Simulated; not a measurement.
# TaN: a test of stability by relaxation, part 2 of 3

The task, for TaN: disturb the structure and relax it again.

DFT PBE, scalar-relativistic, plane waves, PAW. Earlier steps stand in the parts before.

### 6 Relaxing from there

input.yaml reads:

```yaml
crystal:
  lattice:
    - [-0.0332926947, -2.1152749215, -2.1346337845]
    - [-2.3644568434, 0.0650070722, -2.2329335514]
    - [2.1510018725, 2.1967192513, -4.3174192043]
  atoms:
    - { symbol: Ta, position: [0.7478756938, 0.7505255631, 0.7477448984] }
    - { symbol: Ta, position: [0.2504670138, 0.2480369121, 0.2524970007] }
    - { symbol: "N", position: [0.0083915197, -0.0079558555, 0.0015165075] }
    - { symbol: "N", position: [0.4932657727, 0.5093933803, 0.4982415934] }
basis:
  ecutwfc: 420
kpoints:
  mp_grid: { grid: [12, 12, 12] }
hamiltonian:
  xc: pbe
scf:
  occupations: { method: gaussian, width: 0.15 }
output:
  forces: true
  stress: true
  eigenvalues: true
relax:
  adjacent_minimum: "off"
  f_tol: 0.01
  max_steps: 80
  cell: { stress_tol: 0.1 }
```

The run is started by

```sh
$ dft run input.yaml --threads 2 --pin off --max-ram 5120MiB --backend cpu --events-out ev --progress --plain --runs-dir out
```

Standard output:

```text
Warning: RAYON_NUM_THREADS=2 ignored (pool sized by the plan → 2); use --threads N
Engine: dft, x86_64-unknown-linux-gnu
Pseudopotentials: kind: paw
Pseudopotential: Ta, paw, valence charge 13, recommended cutoff 420 eV (normal), Ta.paw
Pseudopotential: N, paw, valence charge 5, recommended cutoff 420 eV (normal), N.paw
Functional definition: PBE
  parameter kappa = 0.804
  parameter beta = 0.06672455060314922
  exchange = pbe_x(kappa = kappa, mu = beta*pi^2/3)
  correlation = pbe_c(beta = beta)
Crystal: 4 atoms, lattice volume = 42.985 Å³
Basis set: ecut = 420 eV, 837 PW (Γ), exchange–correlation on 48×48×72 points (8 copies of the dense FFT grid, shifted against one another)
Bands: 22, of which v1, the nominal top of the filled ones, is band 18 counted from 1 (17 counted from 0)
Symmetry: 1 space group operations
Space group: P1 (ITA 1), of the structure as read, at distance tolerance 3.5e-5 Å
k-points: 868 of 1728 (time reversal used)
Non-local potential: Ta, projectors of the file, l = 0: 3, l = 1: 2, l = 2: 2, l = 3: 1
Non-local potential: N, projectors of the file, l = 0: 2, l = 1: 2, l = 2: 1
PAW form: soft (Blöchl's): semilocal exchange-correlation on the pseudo side does not see the compensation charge
PAW one-centre angular grid: Ta, 590 points (default); XC on 64 Gauss nodes
PAW one-centre angular grid: N, 110 points (default); XC on 64 Gauss nodes
Initial density: superposition of atomic densities (neutral atoms: chi_scale 0, normalization atom), corrected by the library's trained network
Initial wavefunctions: pseudopotential atomic-orbital guess
Functional: x = pbe(κ = 0.804, μ = 0.2195149727645171), c = pbe(β = 0.06672455060314922)
SCF iter   1: F=—  HF=-20635.619758 eV  |F-HF|=—  |Δ(HF+E_count)|=         —  Δρ=3.29e-3  dr2=2.17e-3  ethr=1.77e-3  ⟨swp⟩=5.0  Hψ=181777  notcnv=0
automatic band count: the SCF goes on with 26 bands, as 22 were too few: the levels above may hold too much charge
preconditioner: auto → Kerker (q_TF=auto, 2.649 Å⁻¹)  [metal: Δε(μ)=0.003 eV  Ē_g=10.910 eV  σ=0.150 eV  W_gap=0.01  n_scr=16 (ndim 8)  ℏωp=25.3 eV  f_vac=0.000  D(μ)=1.77/eV (n_scr^D=16)]
SCF iter   2: F=—  HF=-20635.619420 eV  |F-HF|=—  |Δ(HF+E_count)|=   3.38e-4  Δρ=1.88e-3  dr2=8.12e-4  ethr=6.02e-6  ⟨swp⟩=1.9  Hψ=33508  notcnv=0
SCF iter   3: F=—  HF=-20635.619481 eV  |F-HF|=—  |Δ(HF+E_count)|=   6.13e-5  Δρ=2.40e-4  dr2=1.83e-5  ethr=2.26e-6  ⟨swp⟩=2.1  Hψ=29645  notcnv=0
SCF iter   4: F=—  HF=-20635.619511 eV  |F-HF|=—  |Δ(HF+E_count)|=   2.95e-5  Δρ=1.00e-4  dr2=3.43e-6  ethr=5.08e-8  ⟨swp⟩=2.2  Hψ=34824  notcnv=0
SCF iter   5: F=—  HF=-20635.619511 eV  |F-HF|=—  |Δ(HF+E_count)|=   2.65e-7  Δρ=1.40e-5  dr2=1.30e-7  ethr=9.53e-9  ⟨swp⟩=2.8  Hψ=33597  notcnv=0
SCF iter   6: F=-20635.619511 eV  HF=-20635.619511 eV  |F-HF|=4.60e-9  |Δ(HF+E_count)|=   2.21e-8  Δρ=4.14e-6  dr2=7.29e-9  ethr=2.78e-10  ⟨swp⟩=7.1  Hψ=78771  notcnv=0
SCF 1 converged in 6 iterations: F = -20635.619511 eV  dr2 = 7.29e-9
relax step   1: F+E_penalty+E_count = -20635.61951061 eV  Δ(F+E_penalty+E_count) = +0.000e0 eV  max|allowed force component| = 3.177e-1 eV/Å  Δτ_max = 0.0000 Å  P = +4.533 GPa  Ω = 42.985 Å³  (6 SCF iters, dr2 threshold 1.00e-7 eV, accepted)
Crystal: 4 atoms, lattice volume = 43.299 Å³
Basis set: ecut = 420 eV, 831 PW (Γ), exchange–correlation on 48×48×72 points (8 copies of the dense FFT grid, shifted against one another)
Bands: 26, of which v1, the nominal top of the filled ones, is band 18 counted from 1 (17 counted from 0)
Initial density: handed on by an earlier stage of this run
Initial wavefunctions: those handed on with the density
iter 1 solved again at ethr=1.26e-4 eV; its pass at ethr=3.10e-3 eV (dr2=4.54e-2 eV) is discarded
SCF iter   1: F=—  HF=-20635.838377 eV  |F-HF|=—  |Δ(HF+E_count)|=         —  Δρ=1.23e-2  dr2=4.61e-2  ethr=1.26e-4  ⟨swp⟩=1.0  Hψ=129373  notcnv=0
preconditioner: auto → Kerker (q_TF=auto, 2.646 Å⁻¹)  [metal: Δε(μ)=0.002 eV  Ē_g=10.849 eV  σ=0.150 eV  W_gap=0.01  n_scr=16 (ndim 8)  ℏωp=25.2 eV  f_vac=0.000  D(μ)=1.83/eV (n_scr^D=16)]
SCF iter   2: F=—  HF=-20635.827675 eV  |F-HF|=—  |Δ(HF+E_count)|=   1.07e-2  Δρ=7.00e-3  dr2=1.68e-2  ethr=1.26e-4  ⟨swp⟩=1.0  Hψ=22568  notcnv=0
SCF iter   3: F=—  HF=-20635.821454 eV  |F-HF|=—  |Δ(HF+E_count)|=   6.22e-3  Δρ=8.70e-4  dr2=2.29e-4  ethr=4.67e-5  ⟨swp⟩=2.5  Hψ=34154  notcnv=0
SCF iter   4: F=—  HF=-20635.821474 eV  |F-HF|=—  |Δ(HF+E_count)|=   1.93e-5  Δρ=1.50e-4  dr2=8.51e-6  ethr=6.37e-7  ⟨swp⟩=2.4  Hψ=35215  notcnv=0
SCF iter   5: F=—  HF=-20635.821473 eV  |F-HF|=—  |Δ(HF+E_count)|=   6.44e-7  Δρ=2.84e-5  dr2=4.21e-7  ethr=2.36e-8  ⟨swp⟩=2.8  Hψ=32744  notcnv=0
SCF iter   6: F=-20635.821473 eV  HF=-20635.821473 eV  |F-HF|=2.02e-8  |Δ(HF+E_count)|=   2.83e-8  Δρ=4.76e-6  dr2=2.60e-8  ethr=1.11e-9  ⟨swp⟩=5.1  Hψ=85369  notcnv=0
SCF 2 converged in 6 iterations: F = -20635.821473 eV  dr2 = 2.60e-8
relax step   2: F+E_penalty+E_count = -20635.82147303 eV  Δ(F+E_penalty+E_count) = -2.020e-1 eV  max|allowed force component| = 8.476e-2 eV/Å  Δτ_max = 0.0220 Å  P = -1.375 GPa  Ω = 43.299 Å³  energy of the carried Pulay correction = -9.612e-4 eV  (6 SCF iters, dr2 threshold 4.00e-7 eV, accepted)
Crystal: 4 atoms, lattice volume = 42.889 Å³
Basis set: ecut = 420 eV, 821 PW (Γ), exchange–correlation on 48×48×72 points (8 copies of the dense FFT grid, shifted against one another)
iter 1 solved again at ethr=3.44e-5 eV; its pass at ethr=3.10e-3 eV (dr2=1.24e-2 eV) is discarded
SCF iter   1: F=—  HF=-20635.844907 eV  |F-HF|=—  |Δ(HF+E_count)|=         —  Δρ=6.01e-3  dr2=1.26e-2  ethr=3.44e-5  ⟨swp⟩=1.0  Hψ=121494  notcnv=0
preconditioner: auto → Kerker (q_TF=auto, 2.650 Å⁻¹)  [metal: Δε(μ)=0.005 eV  Ē_g=10.950 eV  σ=0.150 eV  W_gap=0.02  n_scr=16 (ndim 8)  ℏωp=25.4 eV  f_vac=0.000  D(μ)=1.82/eV (n_scr^D=16)]
SCF iter   2: F=—  HF=-20635.842146 eV  |F-HF|=—  |Δ(HF+E_count)|=   2.76e-3  Δρ=3.34e-3  dr2=4.61e-3  ethr=3.44e-5  ⟨swp⟩=1.0  Hψ=22568  notcnv=0
SCF iter   3: F=—  HF=-20635.840510 eV  |F-HF|=—  |Δ(HF+E_count)|=   1.64e-3  Δρ=4.37e-4  dr2=1.45e-4  ethr=1.28e-5  ⟨swp⟩=2.6  Hψ=31474  notcnv=0
SCF iter   4: F=—  HF=-20635.840518 eV  |F-HF|=—  |Δ(HF+E_count)|=   8.62e-6  Δρ=1.25e-4  dr2=1.11e-5  ethr=4.03e-7  ⟨swp⟩=2.7  Hψ=32508  notcnv=0
SCF iter   5: F=—  HF=-20635.840516 eV  |F-HF|=—  |Δ(HF+E_count)|=   2.50e-6  Δρ=2.62e-5  dr2=4.55e-7  ethr=3.08e-8  ⟨swp⟩=2.5  Hψ=29789  notcnv=0
SCF iter   6: F=-20635.840516 eV  HF=-20635.840516 eV  |F-HF|=3.66e-9  |Δ(HF+E_count)|=   8.07e-8  Δρ=3.86e-6  dr2=7.24e-9  ethr=1.11e-9  ⟨swp⟩=5.4  Hψ=86257  notcnv=0
SCF 3 converged in 6 iterations: F = -20635.840516 eV  dr2 = 7.24e-9
relax step   3: F+E_penalty+E_count = -20635.84051567 eV  Δ(F+E_penalty+E_count) = -1.904e-2 eV  max|allowed force component| = 1.004e-2 eV/Å  Δτ_max = 0.0088 Å  P = +1.466 GPa  Ω = 42.889 Å³  energy of the carried Pulay correction = +2.948e-4 eV  (6 SCF iters, dr2 threshold 4.00e-7 eV, accepted)
Crystal: 4 atoms, lattice volume = 43.076 Å³
Basis set: ecut = 420 eV, 825 PW (Γ), exchange–correlation on 48×48×72 points (8 copies of the dense FFT grid, shifted against one another)
iter 1 solved again at ethr=1.29e-6 eV; its pass at ethr=3.10e-3 eV (dr2=4.66e-4 eV) is discarded
SCF iter   1: F=—  HF=-20635.841936 eV  |F-HF|=—  |Δ(HF+E_count)|=         —  Δρ=1.27e-3  dr2=5.43e-4  ethr=1.29e-6  ⟨swp⟩=2.1  Hψ=106734  notcnv=0
preconditioner: auto → Kerker (q_TF=auto, 2.648 Å⁻¹)  [metal: Δε(μ)=0.005 eV  Ē_g=10.899 eV  σ=0.150 eV  W_gap=0.02  n_scr=16 (ndim 8)  ℏωp=25.3 eV  f_vac=0.000  D(μ)=1.83/eV (n_scr^D=16)]
SCF iter   2: F=—  HF=-20635.841813 eV  |F-HF|=—  |Δ(HF+E_count)|=   1.23e-4  Δρ=6.53e-4  dr2=1.52e-4  ethr=1.29e-6  ⟨swp⟩=1.2  Hψ=22813  notcnv=0
SCF iter   3: F=—  HF=-20635.841786 eV  |F-HF|=—  |Δ(HF+E_count)|=   2.68e-5  Δρ=1.12e-4  dr2=6.28e-6  ethr=4.22e-7  ⟨swp⟩=2.3  Hψ=31380  notcnv=0
iter 4 did not close the SCF: its close was put off for the readings that it lacked (scf_convergence_deferred on its scf_iter line)
SCF iter   4: F=-20635.841784 eV  HF=-20635.841785 eV  |F-HF|=3.37e-8  |Δ(HF+E_count)|=   1.63e-6  Δρ=3.04e-5  dr2=1.91e-7  ethr=1.74e-8  ⟨swp⟩=2.5  Hψ=34053  notcnv=0
iter 5 did not close the SCF: its close was put off for the readings that it lacked (scf_convergence_deferred on its scf_iter line)
SCF iter   5: F=-20635.841785 eV  HF=-20635.841785 eV  |F-HF|=2.55e-9  |Δ(HF+E_count)|=   1.01e-9  Δρ=3.51e-6  dr2=5.46e-9  ethr=5.29e-10  ⟨swp⟩=2.3  Hψ=34101  notcnv=0
SCF iter   6: F=-20635.841785 eV  HF=-20635.841785 eV  |F-HF|=1.42e-10  |Δ(HF+E_count)|=  2.62e-10  Δρ=4.79e-7  dr2=1.92e-10  ethr=1.52e-11  ⟨swp⟩=1.7  Hψ=57526  notcnv=0
SCF 4 converged in 6 iterations: F = -20635.841785 eV  dr2 = 1.92e-10
relax step   4: F+E_penalty+E_count = -20635.84178451 eV  Δ(F+E_penalty+E_count) = -1.269e-3 eV  max|allowed force component| = 4.402e-3 eV/Å  Δτ_max = 0.0007 Å  P = -0.002 GPa  Ω = 43.076 Å³  energy of the carried Pulay correction = -2.793e-4 eV  (6 SCF iters, dr2 threshold 4.00e-7 eV, accepted)
Basis set: ecut = 420 eV, 825 PW (Γ), exchange–correlation on 48×48×80 points (8 copies of the dense FFT grid, shifted against one another)
Initial wavefunctions: pseudopotential atomic-orbital guess (no wavefunctions were taken with the density)
iter 1 solved again at ethr=4.44e-8 eV; its pass at ethr=3.10e-3 eV (dr2=1.60e-5 eV) is discarded
SCF iter   1: F=—  HF=-20635.845844 eV  |F-HF|=—  |Δ(HF+E_count)|=         —  Δρ=4.71e-4  dr2=6.81e-6  ethr=4.44e-8  ⟨swp⟩=3.2  Hψ=156227  notcnv=0
preconditioner: auto → Kerker (q_TF=auto, 2.648 Å⁻¹)  [metal: Δε(μ)=0.003 eV  Ē_g=10.902 eV  σ=0.150 eV  W_gap=0.01  n_scr=16 (ndim 8)  ℏωp=25.3 eV  f_vac=0.000  D(μ)=1.83/eV (n_scr^D=16)]
SCF iter   2: F=—  HF=-20635.845919 eV  |F-HF|=—  |Δ(HF+E_count)|=   7.48e-5  Δρ=2.46e-4  dr2=1.78e-6  ethr=1.89e-8  ⟨swp⟩=2.0  Hψ=29702  notcnv=0
SCF iter   3: F=—  HF=-20635.845949 eV  |F-HF|=—  |Δ(HF+E_count)|=   2.95e-5  Δρ=1.05e-5  dr2=1.02e-8  ethr=4.94e-9  ⟨swp⟩=2.0  Hψ=31006  notcnv=0
SCF iter   4: F=—  HF=-20635.845949 eV  |F-HF|=—  |Δ(HF+E_count)|=   2.24e-8  Δρ=1.43e-6  dr2=3.66e-10  ethr=2.84e-11  ⟨swp⟩=2.3  Hψ=35288  notcnv=0
iter 5 did not close the SCF: its close was put off for the readings that it lacked (scf_convergence_deferred on its scf_iter line)
SCF iter   5: F=-20635.845949 eV  HF=-20635.845949 eV  |F-HF|=0.00e0  |Δ(HF+E_count)|=  4.07e-10  Δρ=1.79e-7  dr2=1.17e-11  ethr=1.02e-12  ⟨swp⟩=2.2  Hψ=34634  notcnv=0
SCF iter   6: F=-20635.845949 eV  HF=-20635.845949 eV  |F-HF|=3.64e-12  |Δ(HF+E_count)|=  1.09e-11  Δρ=3.46e-8  dr2=5.09e-13  ethr=1.00e-12  ⟨swp⟩=2.1  Hψ=63193  notcnv=0
SCF 5 converged in 6 iterations: F = -20635.845949 eV  dr2 = 5.09e-13
relax step   5: F+E_penalty+E_count = -20635.84594856 eV  Δ(F+E_penalty+E_count) = -4.164e-3 eV  max|allowed force component| = 4.386e-3 eV/Å  Δτ_max = 0.0000 Å  P = +0.118 GPa  Ω = 43.076 Å³  stress off target by 3.81e-1 GPa  SCF on the basis re-selected at this cell (its energy is not comparable with the rows above)  (6 SCF iters)
basis re-selected at this cell: Δ(F+E_penalty+E_count) = -4.164e-3 eV, ΔP = +0.120 GPa vs the last step (what re-selecting the basis moved, of the pressure what is left beyond the Pulay correction that the steps carried, after the strain that the cell walked since its last selection, with what the two solves' SCF thresholds leave and, on support functions, any second-order correction that the steps lacked; it is no measure of the basis error at this ecutwfc). The dense FFT grid was sized anew with the basis: this SCF ran on 24×24×40 points, the steps before it on 24×24×36, so part of this shift can come from that change (see relax.cell in the input reference). This SCF's stress stands 3.81e-1 GPa from its target on what of the cell is left free (relax.cell.stress_tol is 1.00e-1 GPa) and its largest allowed force component is 4.39e-3 eV/Å (relax.f_tol is 1.00e-2 eV/Å): not within both, so this SCF does not close the relaxation
Crystal: 4 atoms, lattice volume = 43.091 Å³
Basis set: ecut = 420 eV, 821 PW (Γ), exchange–correlation on 48×48×80 points (8 copies of the dense FFT grid, shifted against one another)
iter 1 solved again at ethr=8.81e-8 eV; its pass at ethr=3.10e-3 eV (dr2=3.17e-5 eV) is discarded
SCF iter   1: F=—  HF=-20635.846012 eV  |F-HF|=—  |Δ(HF+E_count)|=         —  Δρ=3.19e-4  dr2=4.57e-5  ethr=8.81e-8  ⟨swp⟩=2.8  Hψ=104912  notcnv=0
preconditioner: auto → Kerker (q_TF=auto, 2.648 Å⁻¹)  [metal: Δε(μ)=0.002 eV  Ē_g=10.898 eV  σ=0.150 eV  W_gap=0.01  n_scr=16 (ndim 8)  ℏωp=25.3 eV  f_vac=0.000  D(μ)=1.83/eV (n_scr^D=16)]
SCF iter   2: F=—  HF=-20635.845999 eV  |F-HF|=—  |Δ(HF+E_count)|=   1.30e-5  Δρ=1.82e-4  dr2=1.70e-5  ethr=8.81e-8  ⟨swp⟩=1.0  Hψ=22572  notcnv=0
SCF iter   3: F=—  HF=-20635.845993 eV  |F-HF|=—  |Δ(HF+E_count)|=   5.97e-6  Δρ=2.76e-5  dr2=5.24e-7  ethr=4.72e-8  ⟨swp⟩=2.7  Hψ=34730  notcnv=0
iter 4 did not close the SCF: its close was put off for the readings that it lacked (scf_convergence_deferred on its scf_iter line)
SCF iter   4: F=-20635.845993 eV  HF=-20635.845993 eV  |F-HF|=1.43e-8  |Δ(HF+E_count)|=   1.02e-7  Δρ=8.22e-6  dr2=2.61e-8  ethr=1.46e-9  ⟨swp⟩=2.7  Hψ=32817  notcnv=0
iter 5 did not close the SCF: its close was put off for the readings that it lacked (scf_convergence_deferred on its scf_iter line)
SCF iter   5: F=-20635.845993 eV  HF=-20635.845993 eV  |F-HF|=8.66e-10  |Δ(HF+E_count)|=   4.25e-9  Δρ=1.26e-6  dr2=1.26e-9  ethr=7.24e-11  ⟨swp⟩=2.5  Hψ=30309  notcnv=0
SCF iter   6: F=-20635.845993 eV  HF=-20635.845993 eV  |F-HF|=7.64e-11  |Δ(HF+E_count)|=  2.29e-10  Δρ=3.37e-7  dr2=1.06e-10  ethr=3.50e-12  ⟨swp⟩=1.1  Hψ=57471  notcnv=0
SCF 6 converged in 6 iterations: F = -20635.845993 eV  dr2 = 1.06e-10
relax step   6: F+E_penalty+E_count = -20635.84599253 eV  Δ(F+E_penalty+E_count) = -4.397e-5 eV  max|allowed force component| = 2.029e-4 eV/Å  Δτ_max = 0.0006 Å  P = +0.003 GPa  Ω = 43.091 Å³  energy of the carried Pulay correction = -4.583e-5 eV  (6 SCF iters, dr2 threshold 3.63e-7 eV, accepted)
iter 1 solved again at ethr=3.16e-8 eV; its pass at ethr=3.10e-3 eV (dr2=1.14e-5 eV) is discarded
SCF iter   1: F=—  HF=-20635.846049 eV  |F-HF|=—  |Δ(HF+E_count)|=         —  Δρ=8.90e-6  dr2=3.43e-9  ethr=3.16e-8  ⟨swp⟩=3.0  Hψ=159018  notcnv=0
preconditioner: auto → Kerker (q_TF=auto, 2.648 Å⁻¹)  [metal: Δε(μ)=0.003 eV  Ē_g=10.899 eV  σ=0.150 eV  W_gap=0.01  n_scr=16 (ndim 8)  ℏωp=25.3 eV  f_vac=0.000  D(μ)=1.83/eV (n_scr^D=16)]
SCF iter   2: F=—  HF=-20635.846045 eV  |F-HF|=—  |Δ(HF+E_count)|=   3.43e-6  Δρ=4.76e-6  dr2=9.85e-10  ethr=9.53e-12  ⟨swp⟩=2.3  Hψ=38991  notcnv=0
iter 3 did not close the SCF: its close was put off for the readings that it lacked (scf_convergence_deferred on its scf_iter line)
SCF iter   3: F=-20635.846045 eV  HF=-20635.846045 eV  |F-HF|=1.46e-11  |Δ(HF+E_count)|=   4.31e-9  Δρ=2.41e-7  dr2=1.11e-11  ethr=2.74e-12  ⟨swp⟩=2.0  Hψ=31229  notcnv=0
iter 4 did not close the SCF: its close was put off for the readings that it lacked (scf_convergence_deferred on its scf_iter line)
SCF iter   4: F=-20635.846045 eV  HF=-20635.846045 eV  |F-HF|=0.00e0  |Δ(HF+E_count)|=  1.09e-11  Δρ=8.01e-8  dr2=2.79e-12  ethr=1.00e-12  ⟨swp⟩=1.0  Hψ=22568  notcnv=0
iter 5 did not close the SCF: its close was put off for the readings that it lacked (scf_convergence_deferred on its scf_iter line)
SCF iter   5: F=-20635.846045 eV  HF=-20635.846045 eV  |F-HF|=7.28e-12  |Δ(HF+E_count)|=    0.00e0  Δρ=1.54e-8  dr2=1.12e-13  ethr=1.00e-12  ⟨swp⟩=1.0  Hψ=22568  notcnv=0
iter 6 did not close the SCF: its close was put off for the readings that it lacked (scf_convergence_deferred on its scf_iter line)
SCF iter   6: F=-20635.846045 eV  HF=-20635.846045 eV  |F-HF|=1.09e-11  |Δ(HF+E_count)|=  1.09e-11  Δρ=4.00e-9  dr2=5.40e-15  ethr=1.00e-12  ⟨swp⟩=1.0  Hψ=22568  notcnv=0
SCF iter   7: F=-20635.846045 eV  HF=-20635.846045 eV  |F-HF|=3.64e-12  |Δ(HF+E_count)|=  3.64e-12  Δρ=9.27e-10  dr2=3.81e-16  ethr=1.00e-12  ⟨swp⟩=1.0  Hψ=48611  notcnv=0
SCF 7 converged in 7 iterations: F = -20635.846045 eV  dr2 = 3.81e-16
relax step   7: F+E_penalty+E_count = -20635.84604549 eV  Δ(F+E_penalty+E_count) = -5.296e-5 eV  max|allowed force component| = 2.029e-4 eV/Å  Δτ_max = 0.0000 Å  P = +0.004 GPa  Ω = 43.091 Å³  stress off target by 4.15e-2 GPa  SCF on the basis re-selected at this cell (its energy is not comparable with the rows above)  (7 SCF iters)
basis re-selected at this cell: Δ(F+E_penalty+E_count) = -5.296e-5 eV, ΔP = +0.000 GPa vs the last step (what re-selecting the basis moved, of the pressure what is left beyond the Pulay correction that the steps carried, after the strain that the cell walked since its last selection, with what the two solves' SCF thresholds leave and, on support functions, any second-order correction that the steps lacked; it is no measure of the basis error at this ecutwfc). This SCF's stress stands 4.15e-2 GPa from its target on what of the cell is left free (relax.cell.stress_tol is 1.00e-1 GPa) and its largest allowed force component is 2.03e-4 eV/Å (relax.f_tol is 1.00e-2 eV/Å): within both
SCF converged after 7 iterations
Free energy (F): -20635.846045 eV
Harris-Foulkes:  -20635.846045 eV  (|F-HF|=3.64e-12)
Internal energy: -20635.825499 eV  (E = F + TS)
E sigma→0 (E₀):  -20635.835772 eV
Entropy (-TS):   -0.020547 eV (-5.137 meV/atom)
Fermi energy:    21.385794 eV
--- Per-component energies (eV) ---
  E_band       = -98.286522
  E_kinetic    = 1000.828673
  E_local      = -1184.236014  (includes V_loc(G=0)·N_el)
  E_nonlocal   = 119.644183
  E_hartree    = 397.751047
  E_xc         = -559.915465
  E_vxc        = -564.848387  (∫ρ·V_xc dr)
  E_paw        = -17048.451641  (= ΣΔE_a)
  E_vpaw       = -265.177386  (= ΣTr[D̂ρ^β])
  E_aug_tail   = 0.000314  (compensation charges beyond the density's cutoff)
  E_ewald      = -3361.446596
  E_smearing   = -0.020547  (= −TS)
  E_closure    = 0.000000  (closes the sum)
  Σ components = -20635.846045   (vs F -20635.846045, Δ=0.00e0)
--- Forces (eV/Å), atoms counted from 1 ---
  atom   1  Ta    -0.00003816    -0.00009086    -0.00001741
  atom   2  Ta     0.00004813     0.00010219     0.00008506
  atom   3  N     -0.00008302    -0.00020288    -0.00002093
  atom   4  N      0.00007305     0.00019155    -0.00004672
  max |Σ_I F_I| component: 2.97e-10 eV/Å
--- Stress (GPa, compression-positive) ---
        0.029648       0.005457      -0.020802
        0.005457      -0.017520       0.026900
       -0.020802       0.026900      -0.001056
  P = ⅓ Tr σ = 0.0037 GPa (0.037 kbar)
--- Band table (eV; the first three rows and the last of 868) ---
  k-point 0: bands = ["-48.0855", "-48.0310", "-15.1558", "-14.4248", "-14.4243", "-14.3431", "-14.3420", "-14.3301", "2.6613", "5.5999", "11.1465", "13.8668", "13.8720", "17.5949", "17.5974", "17.6361", "19.3000", "19.3068", "19.4107", "21.4798", "21.4810", "22.7918", "23.3051", "23.3148", "23.3808", "25.1230"]
  k-point 1: bands = ["-48.0846", "-48.0319", "-15.1427", "-14.4234", "-14.4229", "-14.3454", "-14.3443", "-14.3434", "2.7025", "5.5296", "11.2439", "13.9035", "13.9087", "17.3982", "17.4360", "17.4387", "19.3727", "19.3793", "19.5116", "21.6578", "21.6590", "22.9292", "23.1009", "23.2037", "23.2127", "25.3858"]
  k-point 2: bands = ["-48.0819", "-48.0347", "-15.1041", "-14.4194", "-14.4189", "-14.3895", "-14.3486", "-14.3476", "2.8239", "5.3326", "11.5232", "14.0138", "14.0189", "16.8310", "17.0486", "17.0517", "19.5563", "19.5626", "19.7057", "22.1350", "22.1361", "22.5491", "22.9185", "22.9274", "23.3082", "25.8606"]
  k-point 867: bands = ["-48.0241", "-48.0241", "-14.9814", "-14.9814", "-14.6296", "-14.6295", "-14.5178", "-14.5177", "4.6654", "4.6655", "13.0243", "13.0245", "14.5020", "14.5021", "15.0972", "15.0974", "19.4223", "19.4226", "23.8340", "23.8341", "23.9193", "23.9194", "26.0977", "26.0980", "26.4785", "26.4786"]
--- Relaxed structure (5 steps of the walk, 5 accepted, 2 SCFs on fresh bases) ---
  F+E_penalty+E_count = -20635.84604549 eV   max|allowed force component| = 2.029e-4 eV/Å   (the final SCF, on the basis selected at the relaxed cell)
  cell:  # Å, volume = 43.0910 Å³
    - [-0.00026919133589883154, -2.2132582293424248, -2.2132200710924868]
    - [-2.213880663972056, 0.0007065415993180238, -2.2142069136902713]
    - [2.1924264348421256, 2.1941848353811126, -4.406942705763853]
  atoms:
    - { symbol: Ta, position: [0.7499947476388542, 0.7499988407322236, 0.7500015162439544] }
    - { symbol: Ta, position: [0.2500059570659642, 0.25000181734070825, 0.2499988785208185] }
    - { symbol: N, position: [-3.979818622549477e-6, -6.928904773100123e-7, 2.376674378074307e-6] }
    - { symbol: N, position: [0.5000032751138037, 0.5000000348175454, 0.4999972285608487] }
```

It took 4.8 min on 2 threads of Intel Xeon Platinum 8259CL at 2.50GHz (Skylake/Cascade Lake), shared host; peak memory 1.2 GiB.

Step by step:

| step | E - E(step 1) (eV/cell) | largest force component (eV/Å) | pressure (GPa) | volume (Å³) |
| --- | --- | --- | --- | --- |
| 1 | 0.0000 | 0.3177 | 4.53 | 42.99 |
| 2 | -0.2020 | 0.0848 | -1.37 | 43.30 |
| 3 | -0.2210 | 0.0100 | 1.47 | 42.89 |
| 4 | -0.2223 | 0.0044 | 0.00 | 43.08 |
| 5 | -0.2264 | 0.0044 | 0.12 | 43.08 |
| 6 | -0.2265 | 0.0002 | 0.00 | 43.09 |
| 7 | -0.2265 | 0.0002 | 0.00 | 43.09 |

Step 1 is the start. Steps 5, 7 each repeat the geometry before them on a plane-wave basis chosen anew, so the energy can jump there without any move.

|  | before | after | change |
| --- | --- | --- | --- |
| a (Å) | 3.005 | 3.130 | +4.1 % |
| b (Å) | 3.253 | 3.131 | -3.7 % |
| c (Å) | 5.300 | 5.389 | +1.7 % |
| α (°) | 74.19 | 73.10 | -1.5 % |
| β (°) | 73.60 | 73.12 | -0.6 % |
| γ (°) | 61.21 | 60.00 | -2.0 % |
| volume (Å³/atom) | 10.75 | 10.77 | +0.2 % |
| shortest distance (Å) | 2.138 | 2.208 | +3.3 % |
| space group (0.01 Å) | P1 | R-3m | changed |

(Part 2 of 3 ends here.)
